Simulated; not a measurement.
NbAu2: convergence with smearing width

Input of the first run (smearing width 0.3 eV); the others differ in this setting and in those tied to it:

The input input.yaml:

```yaml
crystal:
  lattice:
    - [4.61, 0.0, 0.0]
    - [-2.305, 3.9923771114, 0.0]
    - [0.0, 0.0, 2.72]
  atoms:
    - { symbol: Au, position: [0.6666666667, 0.3333333333, 0.5] }
    - { symbol: Au, position: [0.3333333333, 0.6666666667, 0.5] }
    - { symbol: Nb, position: [0.0, 0.0, 0.0] }
hamiltonian:
  xc: hse06
  pseudopotentials: { kind: paw }
kpoints:
  mp_grid: { grid: [4, 4, 5] }
scf:
  occupations: { method: fermi_dirac, width: 0.3 }
output:
  forces: true
  stress: true
  eigenvalues: true
```

Potentials or basis: built-in PAW.

Launch:

```console
$ dft run input.yaml --threads 2 --pin off --max-ram 5632MiB --backend cpu --events-out ev --progress --plain --runs-dir out
```

Hardware: 2 threads of Arm Neoverse V2, on a shared host.

Problem. The values tried are 0.3 eV, 0.2 eV, 0.15 eV, 0.1 eV, 0.05 eV, 0.025 eV, 0.01 eV, 0.005 eV, loosest first. From which on does the energy stay within 1 meV/atom of the tightest run that finished?

Solution. From 0.025 eV on.

| smearing width | energy less the tightest run, at zero smearing (meV/atom) | pressure (GPa) | SCF cycles | CPU time (s) | peak memory (GiB) |
| --- | --- | --- | --- | --- | --- |
| 0.3 eV | 5.50 | 6.08 | 20 | 28 | 0.95 |
| 0.2 eV | -1.40 | 5.62 | 20 | 27 | 0.95 |
| 0.15 eV | -2.60 | 5.51 | 19 | 27 | 0.94 |
| 0.1 eV | -2.37 | 5.46 | 19 | 27 | 0.94 |
| 0.05 eV | -1.39 | 5.45 | 19 | 27 | 0.94 |
| 0.025 eV | -0.64 | 5.45 | 18 | 28 | 0.95 |
| 0.01 eV | -0.16 | 5.45 | 25 | 32 | 0.95 |
| 0.005 eV | 0.00 | 5.45 | 26 | 32 | 0.95 |

Against the tightest run, the pressure stays within 0.1 GPa from 0.15 eV on. Narrower smearing needs a denser k mesh, so at a fixed mesh the narrowest width isn't the most accurate. The tightest run that finished is the yardstick and may itself not be fully converged.

Caveat, for the tightest run too: the k mesh is coarse (spacing up to 0.46 Å⁻¹), so the values aren't converged, least of all with exact exchange; the PAW data sets come from PBE, with cores solved anew for the run's functional, which leaves a small shift of forces and pressure; the thresholds are loose for stress. The run has no spin-orbit coupling, so splittings on Au are missing.
